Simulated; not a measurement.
# C4H9Cl3Sn: single points with varied inputs

Aim: run C4H9Cl3Sn under a spread of inputs, and see what each costs and gives.

Program: an electronic-structure code, Gaussian basis. Level of theory: the settings change from run to run. These are calculated values, not measurements.

1 further run of the same task is left out (for a known fault of the program). Runs told in other sessions of the task aren't counted.

### 1 The molecule

The structure was relaxed beforehand with PBE0-D4 in a triple-zeta def2 set. Sn takes a core potential in def2 sets; no spin-orbit term is included.

SMILES `C[C](C)(C)[Sn]([Cl])([Cl])[Cl]`, 17 atoms, charge 0, spin multiplicity 1.

Atoms are counted from 1 here; the program's logs count them from 0.

Bond lengths: C1–C2 1.520 Å, C1–H9 1.097 Å, C1–H10 1.093 Å, C1–H11 1.093 Å, C2–C3 1.520 Å, C2–C4 1.520 Å, C2–Sn5 2.166 Å, C3–H12 1.093 Å, C3–H13 1.097 Å, C3–H14 1.093 Å, C4–H15 1.097 Å, C4–H16 1.093 Å, C4–H17 1.093 Å, Sn5–Cl6 2.320 Å, Sn5–Cl7 2.320 Å, Sn5–Cl8 2.320 Å. Angles: C2–C1–H9 108.9°, C2–C1–H10 112.1°, C2–C1–H11 112.1°, H9–C1–H10 107.5°, H9–C1–H11 107.5°, H10–C1–H11 108.4°, C1–C2–C3 111.6°, C1–C2–C4 111.6°, C1–C2–Sn5 107.2°, C3–C2–C4 111.6°, C3–C2–Sn5 107.2°, C4–C2–Sn5 107.2°, C2–C3–H12 112.1°, C2–C3–H13 108.9°, C2–C3–H14 112.1°, H12–C3–H13 107.5°, H12–C3–H14 108.4°, H13–C3–H14 107.5° and more.

### 2 RPBE/STO-3G

Options: atoms shaken by 0.08 Å, D3(BJ) with three-body dispersion.

in.yaml

```yaml
crystal:
  periodic: [false, false, false]
  atoms:
    - {symbol: C, position_ang: [1.457748, 0.884622, 0.120643]}
    - {symbol: C, position_ang: [0.238326, 0.077132, 0.105327]}
    - {symbol: C, position_ang: [0.427271, -1.397704, -0.140854]}
    - {symbol: C, position_ang: [-0.652344, 0.149795, 1.492011]}
    - {symbol: Sn, position_ang: [-1.136610, 0.553269, -1.386611]}
    - {symbol: Cl, position_ang: [-1.701896, 2.838915, -1.192721]}
    - {symbol: Cl, position_ang: [-0.052546, 0.383125, -3.340483]}
    - {symbol: Cl, position_ang: [-3.062926, -0.768933, -1.653322]}
    - {symbol: H, position_ang: [2.112425, 0.510247, 1.000184]}
    - {symbol: H, position_ang: [1.094134, 1.920191, 0.436195]}
    - {symbol: H, position_ang: [2.059520, 0.727995, -0.780489]}
    - {symbol: H, position_ang: [-0.357683, -2.231997, -0.150290]}
    - {symbol: H, position_ang: [1.264470, -1.729922, 0.721558]}
    - {symbol: H, position_ang: [0.970814, -1.725087, -0.971633]}
    - {symbol: H, position_ang: [0.109726, -0.206133, 2.228035]}
    - {symbol: H, position_ang: [-1.566884, -0.632771, 1.537145]}
    - {symbol: H, position_ang: [-0.988865, 1.052203, 1.631315]}
basis:
  gaussian: {orbitals: STO-3G}
hamiltonian: {xc: {name: RPBE}, dispersion: d3bjatm}
```

The run is started by

```
$ dft run in.yaml --threads 4 --pin off --events-out ev --progress --plain --max-ram 66560MiB --backend cpu
```

What it wrote:

```text
Functional definition: RPBE
  name "RPBE"
  cite "Hammer, Hansen & Nørskov, Phys. Rev. B 59, 7413 (1999) doi:10.1103/PhysRevB.59.7413"
  cite "Perdew, Burke & Ernzerhof, Phys. Rev. Lett. 77, 3865 (1996) doi:10.1103/PhysRevLett.77.3865"
  parameter kappa = 0.804
  parameter beta = 0.06672455060314922
  exchange = rpbe_x(kappa = kappa, mu = beta*pi^2/3)
  correlation = pbe_c(beta = beta)
1073 factors; integrals over basis functions are off by at most 3.6e-5 eV
mean field evaluation 1: about -203718.8053 eV, gradient 2.3e1 eV
mean field evaluation 2: about -203717.9330 eV, gradient 2.9e1 eV
mean field evaluation 4: about -203721.9903 eV, gradient 1.8e0 eV
mean field evaluation 8: about -203721.8342 eV, gradient 5.5e-2 eV
mean field evaluation 16: about -203721.8342 eV, gradient 2.0e-5 eV
mean field -203721.83424883 eV, -7486.6393210255 hartree, gradient 2.0e-5 eV, S^2 0.000000; 0 other end points of the search recorded, 0 dependent functions left out
reference -203721.83427993 eV, -7486.6393221686 hartree; 67, 67 occupied and 16, 16 virtual orbitals, 1073 factors
Total energy: -203725.00838656 eV, -7486.7559684356 hartree
```

Run time: 1.1 s. Hardware: 4 threads of AMD EPYC 7R13, shared host.

### 3 PBE-QIDH/def2-mTZVP

Set apart from the defaults: charge -1, multiplicity 2, high accuracy.

in.yaml

```yaml
crystal:
  periodic: [false, false, false]
  atoms:
    - {symbol: C, position_ang: [1.375741, 0.835443, 0.201613]}
    - {symbol: C, position_ang: [0.161846, -0.079557, 0.209105]}
    - {symbol: C, position_ang: [0.548960, -1.525917, -0.053494]}
    - {symbol: C, position_ang: [-0.638239, 0.061839, 1.493860]}
    - {symbol: Sn, position_ang: [-1.122750, 0.546430, -1.418892]}
    - {symbol: Cl, position_ang: [-1.832207, 2.742505, -1.181605]}
    - {symbol: Cl, position_ang: [-0.058071, 0.411943, -3.475788]}
    - {symbol: Cl, position_ang: [-3.036535, -0.755467, -1.576248]}
    - {symbol: H, position_ang: [2.047259, 0.541787, 1.017590]}
    - {symbol: H, position_ang: [1.103244, 1.881660, 0.360084]}
    - {symbol: H, position_ang: [1.939945, 0.762741, -0.731289]}
    - {symbol: H, position_ang: [-0.321179, -2.186266, -0.080094]}
    - {symbol: H, position_ang: [1.201722, -1.871993, 0.757134]}
    - {symbol: H, position_ang: [1.098912, -1.640850, -0.990662]}
    - {symbol: H, position_ang: [-0.011576, -0.248515, 2.338827]}
    - {symbol: H, position_ang: [-1.529308, -0.570570, 1.495324]}
    - {symbol: H, position_ang: [-0.946864, 1.094283, 1.674733]}
basis:
  gaussian: {orbitals: def2-mTZVP}
total_charge: -1
magnetization: {spin_polarized: true, initial_magnetization: 1}
hamiltonian: {xc: {name: PBE-QIDH}}
accuracy: high
```

Same command.

What it wrote:

```text
Functional definition: PBE-QIDH
  name "PBE-QIDH"
  cite "Brémond, Sancho-García, Pérez-Jiménez & Adamo, J. Chem. Phys. 141, 031101 (2014) doi:10.1063/1.4890314"
  cite "Perdew, Burke & Ernzerhof, Phys. Rev. Lett. 77, 3865 (1996) doi:10.1103/PhysRevLett.77.3865"
  parameter a = 3^(-1/3)
  parameter c = 1/3
  exchange = (1 - a)*pbe_x + a*exact_x
  correlation = (1 - c)*pbe_c + c*(mp2_os + mp2_ss)
4284 factors; integrals over basis functions are off by at most 4.4e-8 eV
mean field evaluation 1: about -47649.7060 eV, gradient 2.8e1 eV
mean field evaluation 2: about -47649.9201 eV, gradient 2.8e1 eV
mean field evaluation 4: about -47654.0828 eV, gradient 3.3e0 eV
mean field evaluation 8: about -47654.1645 eV, gradient 3.5e-1 eV
mean field evaluation 16: about -47654.1682 eV, gradient 2.9e-3 eV
mean field evaluation 32: about -47654.1682 eV, gradient 5.7e-8 eV
mean field -47654.16823710 eV, -1751.2583815580 hartree, gradient 2.9e-8 eV, S^2 0.761637; 0 other end points of the search recorded, 0 dependent functions left out
23 core orbitals not correlated: weight in the atoms' cores, before any rotation towards them, 1.000 or more for the frozen orbitals, at most 0.000 for the correlated occupied ones
reference -47654.16823867 eV, -1751.2583816157 hartree; 31, 30 occupied and 151, 152 virtual orbitals, 4284 factors
second order -35.28184669 eV of doubles, -0.00000000 eV of singles
Total energy: -47665.92885423 eV, -1751.6905762660 hartree
```

It took 32 s on 4 threads of AMD EPYC 7R13, shared host; peak memory 2.2 GiB.

⟨S²⟩ 0.762.

### 4 RPA/def2-TZVPD

Options: atoms shaken by 0.03 Å.

in.yaml

```yaml
crystal:
  periodic: [false, false, false]
  atoms:
    - {symbol: C, position_ang: [1.395637, 0.807360, 0.185578]}
    - {symbol: C, position_ang: [0.135417, -0.135013, 0.210340]}
    - {symbol: C, position_ang: [0.556794, -1.570116, -0.028715]}
    - {symbol: C, position_ang: [-0.708840, 0.116219, 1.493746]}
    - {symbol: Sn, position_ang: [-1.150788, 0.542414, -1.451493]}
    - {symbol: Cl, position_ang: [-1.820140, 2.725112, -1.190127]}
    - {symbol: Cl, position_ang: [-0.057040, 0.423244, -3.419793]}
    - {symbol: Cl, position_ang: [-3.048958, -0.768699, -1.485397]}
    - {symbol: H, position_ang: [2.050255, 0.571869, 1.006402]}
    - {symbol: H, position_ang: [1.075445, 1.852006, 0.414662]}
    - {symbol: H, position_ang: [1.917454, 0.730024, -0.719610]}
    - {symbol: H, position_ang: [-0.333750, -2.160424, -0.080457]}
    - {symbol: H, position_ang: [1.213161, -1.849887, 0.739037]}
    - {symbol: H, position_ang: [1.109277, -1.655742, -0.975805]}
    - {symbol: H, position_ang: [0.021909, -0.258230, 2.347166]}
    - {symbol: H, position_ang: [-1.519842, -0.603727, 1.471205]}
    - {symbol: H, position_ang: [-0.965920, 1.083915, 1.693679]}
basis:
  gaussian: {orbitals: def2-TZVPD}
hamiltonian: {xc: {name: HF}}
correlation: {method: rpa}
```

The run is started by

```
$ dft run in.yaml --threads 4 --pin off --events-out ev --progress --plain --max-ram 66560MiB --backend cuda --devices 0, --max-vram 37GiB
```

What it wrote:

```text
Functional definition: HF
  name "HF"
  cite "Fock, Z. Phys. 61, 126 (1930) doi:10.1007/BF01340294"
  parent pbe
  exchange = exact_x
  correlation = 0
2933 factors; integrals over basis functions are off by at most 8.1e-4 eV
mean field evaluation 1: about -47581.8395 eV, gradient 4.2e1 eV
mean field evaluation 2: about -47581.9514 eV, gradient 4.2e1 eV
mean field evaluation 4: about -47586.9465 eV, gradient 5.3e0 eV
mean field evaluation 8: about -47587.0443 eV, gradient 1.1e-1 eV
mean field -47587.04436607 eV, -1748.7916247958 hartree, gradient 2.4e-6 eV, S^2 0.000000; 0 other end points of the search recorded, 0 dependent functions left out
23 core orbitals not correlated: weight in the atoms' cores, before any rotation towards them, 1.000 or more for the frozen orbitals, at most 0.000 for the correlated occupied ones
reference -47587.04436607 eV, -1748.7916247958 hartree; 30, 30 occupied and 370, 370 virtual orbitals, 2933 factors
Total energy: -47636.33308312 eV, -1750.6029517383 hartree
```

It took 4.2 s on 1 × H100 (card shared with other runs) with 4 threads of AMD EPYC 7R13, shared host; peak host memory 2.5 GiB.

### 5 r2SCAN0/ANO-RCC-VTZP

Set apart from the defaults: charge -1, multiplicity 2, D3(BJ) dispersion.

in.yaml

```yaml
crystal:
  periodic: [false, false, false]
  atoms:
    - {symbol: C, position_ang: [1.375741, 0.835443, 0.201613]}
    - {symbol: C, position_ang: [0.161846, -0.079557, 0.209105]}
    - {symbol: C, position_ang: [0.548960, -1.525917, -0.053494]}
    - {symbol: C, position_ang: [-0.638239, 0.061839, 1.493860]}
    - {symbol: Sn, position_ang: [-1.122750, 0.546430, -1.418892]}
    - {symbol: Cl, position_ang: [-1.832207, 2.742505, -1.181605]}
    - {symbol: Cl, position_ang: [-0.058071, 0.411943, -3.475788]}
    - {symbol: Cl, position_ang: [-3.036535, -0.755467, -1.576248]}
    - {symbol: H, position_ang: [2.047259, 0.541787, 1.017590]}
    - {symbol: H, position_ang: [1.103244, 1.881660, 0.360084]}
    - {symbol: H, position_ang: [1.939945, 0.762741, -0.731289]}
    - {symbol: H, position_ang: [-0.321179, -2.186266, -0.080094]}
    - {symbol: H, position_ang: [1.201722, -1.871993, 0.757134]}
    - {symbol: H, position_ang: [1.098912, -1.640850, -0.990662]}
    - {symbol: H, position_ang: [-0.011576, -0.248515, 2.338827]}
    - {symbol: H, position_ang: [-1.529308, -0.570570, 1.495324]}
    - {symbol: H, position_ang: [-0.946864, 1.094283, 1.674733]}
basis:
  gaussian: {orbitals: ANO-RCC-VTZP}
total_charge: -1
magnetization: {spin_polarized: true, initial_magnetization: 1}
hamiltonian: {xc: {name: r2SCAN0}, dispersion: d3bj}
```

The command is unchanged.

What it wrote:

```text
Warning: the engine holds no damping parameters fitted to this dispersion correction and functional, so the run takes those fitted to r2scan0 beside the three-body term, which d3bj leaves out (hamiltonian.dispersion, under Limitations)
Functional definition: r2SCAN0
  name "r2SCAN0"
  cite "Bursch, Neugebauer, Ehlert & Grimme, J. Chem. Phys. 156, 134105 (2022) doi:10.1063/5.0086040"
  cite "Furness, Kaplan, Ning, Perdew & Sun, J. Phys. Chem. Lett. 11, 8208 (2020) doi:10.1021/acs.jpclett.0c02405"
  cite "Furness, Kaplan, Ning, Perdew & Sun, J. Phys. Chem. Lett. 11, 9248 (2020) doi:10.1021/acs.jpclett.0c03077"
  parent r2scan
  parameter a = 0.25
  parameter k0 = 0.174
  parameter k1 = 0.065
  parameter a1 = 4.9479
  exchange = (1 - a)*r2scan_x(k0 = k0, k1 = k1, a1 = a1) + a*exact_x
  correlation = r2scan_c
3313 factors; their error is unknown
mean field evaluation 1: about -210045.7504 eV, gradient 4.0e1 eV
mean field evaluation 2: about -210040.7765 eV, gradient 5.1e1 eV
mean field evaluation 4: about -210053.6272 eV, gradient 2.7e0 eV
mean field evaluation 8: about -210053.6693 eV, gradient 1.3e-1 eV
mean field evaluation 16: about -210053.9412 eV, gradient 1.1e-3 eV
mean field -210053.94119350 eV, -7719.3399591860 hartree, gradient 6.4e-5 eV, S^2 0.755714; 1 other end points of the search recorded, 0 dependent functions left out
reference -210053.94124193 eV, -7719.3399609658 hartree; 68, 67 occupied and 348, 349 virtual orbitals, 3313 factors
Total energy: -210054.16637865 eV, -7719.3482345877 hartree
Relativity: scalar
```

It took 9 s on 1 × H100 (card shared with other runs) with 4 threads of AMD EPYC 7R13, shared host; peak host memory 1.4 GiB.

⟨S²⟩ 0.756.

(Continued in part 2 of 2.)
